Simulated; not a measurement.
# C₃H₄F₄O: single points with varied inputs, part 2 of 2

Gaussian basis; the settings change from run to run. The steps go on from the part before.

## Step 7: LC-wPBE/def2-TZVP

Options: coordinates scaled by 0.96.

File in.yaml:

```yaml
crystal:
  periodic: [false, false, false]
  atoms:
    - {symbol: O, position_ang: [-1.190403, -0.515552, 0.955620]}
    - {symbol: C, position_ang: [-0.089925, 0.109282, 0.518813]}
    - {symbol: C, position_ang: [0.964986, -0.827541, 0.167743]}
    - {symbol: F, position_ang: [0.497379, -1.715283, -0.700767]}
    - {symbol: C, position_ang: [-0.424020, 1.033457, -0.571147]}
    - {symbol: F, position_ang: [-1.223886, 1.946440, -0.165693]}
    - {symbol: F, position_ang: [0.634133, 1.614983, -1.017577]}
    - {symbol: F, position_ang: [-0.986825, 0.434777, -1.555348]}
    - {symbol: H, position_ang: [-1.420037, -1.155869, 0.328186]}
    - {symbol: H, position_ang: [0.262489, 0.713182, 1.303269]}
    - {symbol: H, position_ang: [1.259705, -1.347334, 1.029742]}
    - {symbol: H, position_ang: [1.790327, -0.343342, -0.260202]}
basis:
  gaussian: {orbitals: def2-TZVP}
hamiltonian: {xc: {name: LC-wPBE}}
output: {forces: true}
```

Launch:

```
> dft run in.yaml --threads 4 --pin off --events-out ev --progress --plain --max-ram 11315MiB
```

Standard output, shortened:

```text
Functional definition: LC-wPBE
  name "LC-wPBE"
  cite "Vydrov & Scuseria, J. Chem. Phys. 125, 234109 (2006) doi:10.1063/1.2409292"
  cite "Heyd & Scuseria, J. Chem. Phys. 120, 7274 (2004) doi:10.1063/1.1668634"
  cite "Ernzerhof & Perdew, J. Chem. Phys. 109, 3313 (1998) doi:10.1063/1.476928"
  cite "Perdew, Burke & Ernzerhof, Phys. Rev. Lett. 77, 3865 (1996) doi:10.1103/PhysRevLett.77.3865"
  parent pbe
[...]
1491 factors; their error is unknown
429 factors; integrals over basis functions are off by at most 1.0e-5 eV
[...]
mean field -16088.15481356 eV, -591.2287844553 hartree, gradient 1.9e-5 eV, S^2 0.000000; 0 other end points of the search recorded, 0 dependent functions left out
[...]
reference -16088.15481356 eV, -591.2287844555 hartree; 33, 33 occupied and 239, 239 virtual orbitals, 1491 factors
Total energy: -16088.15481356 eV, -591.2287844555 hartree
[...]
Atom 2 at     0.964986    -0.827541     0.167743 Å, force     0.649911     0.287018     0.421701 eV/Å
Atom 3 at     0.497379    -1.715283    -0.700767 Å, force    -0.919443    -1.956824    -1.864312 eV/Å
Atom 4 at    -0.424020     1.033457    -0.571147 Å, force     0.386252    -0.593619     0.782501 eV/Å
Atom 5 at    -1.223886     1.946440    -0.165693 Å, force    -2.270032     2.513573     1.255178 eV/Å
Atom 6 at     0.634133     1.614983    -1.017577 Å, force     2.930616     1.540301    -1.146791 eV/Å
Atom 7 at    -0.986825     0.434777    -1.555348 Å, force    -1.578302    -1.773460    -2.692708 eV/Å
Atom 8 at    -1.420037    -1.155869     0.328186 Å, force    -0.790853    -1.660484    -1.391730 eV/Å
Atom 9 at     0.262489     0.713182     1.303269 Å, force     0.646163     1.004250     1.215356 eV/Å
Atom 10 at     1.259705    -1.347334     1.029742 Å, force     0.575762    -0.774430     1.454648 eV/Å
Atom 11 at     1.790327    -0.343342    -0.260202 Å, force     1.413931     0.807563    -0.577554 eV/Å
Dipole moment:     0.333394    -0.128302     0.206456 e Å
```

It took 4 s on 4 threads of Arm Neoverse V2, shared host; peak memory 0.57 GiB.

Largest force 3.612 eV/Å, dipole 1.98 D.

## Step 8: r2SCANh/cc-pVDZ

Set apart from the defaults: charge +1, multiplicity 2, a point charge of 1.00 e beside it, relativity set to none.

File in.yaml:

```yaml
crystal:
  periodic: [false, false, false]
  atoms:
    - {symbol: O, position_ang: [-1.240004, -0.537034, 0.995438]}
    - {symbol: C, position_ang: [-0.093672, 0.113835, 0.540430]}
    - {symbol: C, position_ang: [1.005194, -0.862022, 0.174733]}
    - {symbol: F, position_ang: [0.518103, -1.786753, -0.729965]}
    - {symbol: C, position_ang: [-0.441688, 1.076517, -0.594945]}
    - {symbol: F, position_ang: [-1.274882, 2.027542, -0.172596]}
    - {symbol: F, position_ang: [0.660555, 1.682274, -1.059976]}
    - {symbol: F, position_ang: [-1.027942, 0.452893, -1.620155]}
    - {symbol: H, position_ang: [-1.479205, -1.204030, 0.341861]}
    - {symbol: H, position_ang: [0.273426, 0.742898, 1.357572]}
    - {symbol: H, position_ang: [1.312193, -1.403473, 1.072648]}
    - {symbol: H, position_ang: [1.864924, -0.357648, -0.271044]}
basis:
  gaussian: {orbitals: cc-pVDZ, point_charges: [{charge: 1.00, position_ang: [6.236, 0.564, -0.242]}]}
total_charge: 1
magnetization: {spin_polarized: true, initial_magnetization: 1}
hamiltonian: {xc: {name: r2SCANh}, pseudopotentials: {relativity: none}}
output: {forces: true}
```

Launched as before.

Standard output, shortened:

```text
Functional definition: r2SCANh
  name "r2SCANh"
  cite "Bursch, Neugebauer, Ehlert & Grimme, J. Chem. Phys. 156, 134105 (2022) doi:10.1063/5.0086040"
  cite "Furness, Kaplan, Ning, Perdew & Sun, J. Phys. Chem. Lett. 11, 8208 (2020) doi:10.1021/acs.jpclett.0c02405"
  cite "Furness, Kaplan, Ning, Perdew & Sun, J. Phys. Chem. Lett. 11, 9248 (2020) doi:10.1021/acs.jpclett.0c03077"
  parent r2scan
[...]
1208 factors; integrals over basis functions are off by at most 9.4e-4 eV
[...]
mean field -16070.29989654 eV, -590.5726283574 hartree, gradient 4.8e-5 eV, S^2 0.754064; 1 other end points of the search recorded, 0 dependent functions left out
[...]
reference -16070.29990325 eV, -590.5726286040 hartree; 33, 32 occupied and 99, 100 virtual orbitals, 1208 factors
Total energy: -16070.29990325 eV, -590.5726286040 hartree
[...]
Atom 2 at     1.005194    -0.862022     0.174733 Å, force     0.316953    -1.710649    -1.538280 eV/Å
Atom 3 at     0.518103    -1.786753    -0.729965 Å, force     0.105445     0.628566     0.490032 eV/Å
Atom 4 at    -0.441688     1.076517    -0.594945 Å, force    -1.319434     2.442542    -3.347296 eV/Å
Atom 5 at    -1.274882     2.027542    -0.172596 Å, force     0.569984    -0.835478     0.500644 eV/Å
Atom 6 at     0.660555     1.682274    -1.059976 Å, force    -0.067016    -0.736948     0.772336 eV/Å
Atom 7 at    -1.027942     0.452893    -1.620155 Å, force     0.409540    -0.423110     0.758258 eV/Å
Atom 8 at    -1.479205    -1.204030     0.341861 Å, force    -0.552280    -0.992206    -0.862594 eV/Å
Atom 9 at     0.273426     0.742898     1.357572 Å, force    -0.189066     0.225126     0.238672 eV/Å
Atom 10 at     1.312193    -1.403473     1.072648 Å, force    -0.169769    -0.038411     0.454925 eV/Å
Atom 11 at     1.864924    -0.357648    -0.271044 Å, force    -0.067421     0.460493    -0.121640 eV/Å
Dipole moment:     0.098161    -0.551776     0.819831 e Å
```

It took 7.5 s on 4 threads of Arm Neoverse V2, shared host; peak memory 0.57 GiB.

Largest force 4.349 eV/Å, ⟨S²⟩ 0.754.

## Step 9: PBE-QIDH/def2-mTZVP

This run has charge +1, multiplicity 2, atoms shaken by 0.03 Å, the search for lower states set to light.

File in.yaml:

```yaml
crystal:
  periodic: [false, false, false]
  atoms:
    - {symbol: O, position_ang: [-1.258322, -0.555723, 0.992754]}
    - {symbol: C, position_ang: [-0.055917, 0.168438, 0.550566]}
    - {symbol: C, position_ang: [0.962379, -0.853029, 0.197326]}
    - {symbol: F, position_ang: [0.580164, -1.772274, -0.668127]}
    - {symbol: C, position_ang: [-0.408069, 1.122977, -0.568427]}
    - {symbol: F, position_ang: [-1.237080, 2.010281, -0.183441]}
    - {symbol: F, position_ang: [0.670944, 1.677754, -1.037460]}
    - {symbol: F, position_ang: [-1.029741, 0.508540, -1.521297]}
    - {symbol: H, position_ang: [-1.503608, -1.238244, 0.360755]}
    - {symbol: H, position_ang: [0.248394, 0.680836, 1.392604]}
    - {symbol: H, position_ang: [1.297934, -1.427743, 1.086170]}
    - {symbol: H, position_ang: [1.813540, -0.335784, -0.285072]}
basis:
  gaussian: {orbitals: def2-mTZVP}
total_charge: 1
magnetization: {spin_polarized: true, initial_magnetization: 1}
hamiltonian: {xc: {name: PBE-QIDH}}
scf: {lower_state_search: light}
```

Same command.

Standard output, shortened:

```text
Functional definition: PBE-QIDH
  name "PBE-QIDH"
  cite "Brémond, Sancho-García, Pérez-Jiménez & Adamo, J. Chem. Phys. 141, 031101 (2014) doi:10.1063/1.4890314"
  cite "Perdew, Burke & Ernzerhof, Phys. Rev. Lett. 77, 3865 (1996) doi:10.1103/PhysRevLett.77.3865"
[...]
1468 factors; integrals over basis functions are off by at most 1.1e-3 eV
[...]
mean field -16049.89465431 eV, -589.8227495367 hartree, gradient 6.2e-6 eV, S^2 0.757647; 2 other end points of the search recorded, 0 dependent functions left out
8 core orbitals not correlated: weight in the atoms' cores, before any rotation towards them, 1.000 or more for the frozen orbitals, at most 0.000 for the correlated occupied ones
reference -16049.89466350 eV, -589.8227498741 hartree; 25, 24 occupied and 136, 137 virtual orbitals, 1468 factors
second order -40.20433085 eV of doubles, -0.00000000 eV of singles
Total energy: -16063.29610711 eV, -590.3152438433 hartree
```

Wall time 8.5 s (4 threads of Arm Neoverse V2, shared host); peak memory 0.63 GiB.

⟨S²⟩ 0.758.

## Step 10: wB97M-V/ANO-RCC-VTZP

Set apart from the defaults: multiplicity 3.

File in.yaml:

```yaml
crystal:
  periodic: [false, false, false]
  atoms:
    - {symbol: O, position_ang: [-1.240004, -0.537034, 0.995438]}
    - {symbol: C, position_ang: [-0.093672, 0.113835, 0.540430]}
    - {symbol: C, position_ang: [1.005194, -0.862022, 0.174733]}
    - {symbol: F, position_ang: [0.518103, -1.786753, -0.729965]}
    - {symbol: C, position_ang: [-0.441688, 1.076517, -0.594945]}
    - {symbol: F, position_ang: [-1.274882, 2.027542, -0.172596]}
    - {symbol: F, position_ang: [0.660555, 1.682274, -1.059976]}
    - {symbol: F, position_ang: [-1.027942, 0.452893, -1.620155]}
    - {symbol: H, position_ang: [-1.479205, -1.204030, 0.341861]}
    - {symbol: H, position_ang: [0.273426, 0.742898, 1.357572]}
    - {symbol: H, position_ang: [1.312193, -1.403473, 1.072648]}
    - {symbol: H, position_ang: [1.864924, -0.357648, -0.271044]}
basis:
  gaussian: {orbitals: ANO-RCC-VTZP}
magnetization: {spin_polarized: true, initial_magnetization: 2}
hamiltonian: {xc: {name: wB97M-V}}
output: {forces: true}
```

The command is unchanged.

Standard output:

```text
Functional definition: wB97M-V
  name "wB97M-V"
  cite "Mardirossian & Head-Gordon, J. Chem. Phys. 144, 214110 (2016) doi:10.1063/1.4952647"
  cite "Becke, J. Chem. Phys. 107, 8554 (1997) doi:10.1063/1.475007"
  cite "Vydrov & Van Voorhis, J. Chem. Phys. 133, 244103 (2010) doi:10.1063/1.3521275"
  # Of w^i u^j: cxij and so on, Table III.
  parameter omega = 0.3/bohr
  parameter cx = 0.15
  parameter cx01 = 1.007
  parameter cx10 = 0.259
  parameter css00 = 0.443
  parameter css04 = -1.437
  parameter css10 = -4.535
  parameter css20 = -3.390
  parameter css43 = 4.278
  parameter cos00 = 1.000
  parameter cos10 = 1.358
  parameter cos20 = 2.924
  parameter cos21 = -8.812
  parameter cos60 = -1.390
  parameter cos61 = 9.142
  parameter b = 6.0
  parameter c = 0.01
  gx(w, u) = 1 - cx + cx01*u + cx10*w
  gss(w, u) = css00 + css04*u^4 + css10*w + css20*w^2 + css43*w^4*u^3
  gos(w, u) = cos00 + cos10*w + (cos20 + cos21*u)*w^2 + (cos60 + cos61*u)*w^6
  exchange = spin_sum(e_x_unif_sr(omega)*gx(b97_w, b97_u_x)) + cx*exact_x_sr(omega) + exact_x_lr(omega)
  correlation = spin_sum(e_c_pw_mod_same_spin*gss(b97_w, b97_u_same))
      + integral(e_c_pw_mod_opposite_spin*gos(b97_w_opposite, b97_u_opposite)) + vv10(b, c)
1941 factors; their error is unknown
463 factors; integrals over basis functions are off by at most 4.9e-6 eV
mean field evaluation 1: about -16091.3333 eV, gradient 4.2e1 eV
mean field evaluation 2: about -16090.0815 eV, gradient 5.1e1 eV
mean field evaluation 4: about -16098.0115 eV, gradient 4.4e0 eV
mean field evaluation 8: about -16098.4278 eV, gradient 5.2e-1 eV
mean field evaluation 16: about -16098.4494 eV, gradient 2.1e-2 eV
mean field evaluation 32: about -16098.4494 eV, gradient 2.8e-5 eV
mean field -16098.44943962 eV, -591.6071049853 hartree, gradient 2.8e-5 eV, S^2 2.004421; 4 other end points of the search recorded, 0 dependent functions left out
the calculation of the forces begins
reference -16098.44951242 eV, -591.6071076603 hartree; 34, 32 occupied and 262, 264 virtual orbitals, 1941 factors
Total energy: -16098.44951242 eV, -591.6071076603 hartree
Relativity: scalar
Atom 0 at    -1.240004    -0.537034     0.995438 Å, force     0.392192     2.657047     3.216684 eV/Å
Atom 1 at    -0.093672     0.113835     0.540430 Å, force     1.599334     1.449178     1.025644 eV/Å
Atom 2 at     1.005194    -0.862022     0.174733 Å, force     0.229740    -1.080712    -0.405721 eV/Å
Atom 3 at     0.518103    -1.786753    -0.729965 Å, force     0.384082    -0.096289    -0.146374 eV/Å
Atom 4 at    -0.441688     1.076517    -0.594945 Å, force    -0.598331     0.445260    -1.539891 eV/Å
Atom 5 at    -1.274882     2.027542    -0.172596 Å, force     0.167445    -0.088659     0.314516 eV/Å
Atom 6 at     0.660555     1.682274    -1.059976 Å, force    -0.002155    -0.257984     0.314542 eV/Å
Atom 7 at    -1.027942     0.452893    -1.620155 Å, force     0.245436     0.064551     0.119015 eV/Å
Atom 8 at    -1.479205    -1.204030     0.341861 Å, force    -1.775380    -3.494554    -2.856550 eV/Å
Atom 9 at     0.273426     0.742898     1.357572 Å, force    -0.334879    -0.049738     0.077933 eV/Å
Atom 10 at     1.312193    -1.403473     1.072648 Å, force    -0.092426     0.227404    -0.044016 eV/Å
Atom 11 at     1.864924    -0.357648    -0.271044 Å, force    -0.215059     0.224496    -0.075781 eV/Å
Dipole moment:     0.931027     0.647301     0.364589 e Å
```

It took 79 s on 4 threads of Arm Neoverse V2, shared host; peak memory 2.4 GiB.

Largest force 4.850 eV/Å, dipole 5.72 D, ⟨S²⟩ 2.004.

## Step 11: All runs side by side

```csv
level,charge,multiplicity,geometry,functions,energy (eV),time
r2SCAN50/6-31G,0,3,relaxed,80,-16066.285,4.7 s
BLYP/6-31G,1,2,scaled,80,-16067.951,2.7 s
RPBE/cc-pVTZ-DK,0,1,relaxed,296,-16108.608,2.9 s
wPBEh/cc-pVDZ,0,1,relaxed,132,-16076.889,2.1 s
B3LYP5/def2-SVPD,0,1,"shaken, point charge",207,-16072.951,2.9 s
LC-wPBE/def2-TZVP,0,1,scaled,272,-16088.155,4 s
r2SCANh/cc-pVDZ,1,2,"relaxed, point charge",132,-16070.300,7.5 s
PBE-QIDH/def2-mTZVP,1,2,shaken,169,-16063.296,8.5 s
wB97M-V/ANO-RCC-VTZP,0,3,relaxed,296,-16098.450,79 s
```

## Step 12: What came out

This closing draws on all 2 parts.

| quantity | value |
| --- | --- |
| runs | 9 |
| quickest | wPBEh/cc-pVDZ, 2.1 s |
| slowest | wB97M-V/ANO-RCC-VTZP, 79 s |
| spread of total energies, same state and geometry | 31.7 eV |

What this shows: wB97M-V/ANO-RCC-VTZP took 37 times as long as wPBEh/cc-pVDZ. The jobs differ in tasks and options as well as level. Total energies at one charge and spin differ by 32 eV between levels, so only differences within one level mean anything. At the PBE0-D4/def2-TZVP geometry and in the same state, the sound runs without point charges leave forces up to 0.32 eV/Å (wPBEh/cc-pVDZ), against 3.6 eV/Å where the atoms were moved.
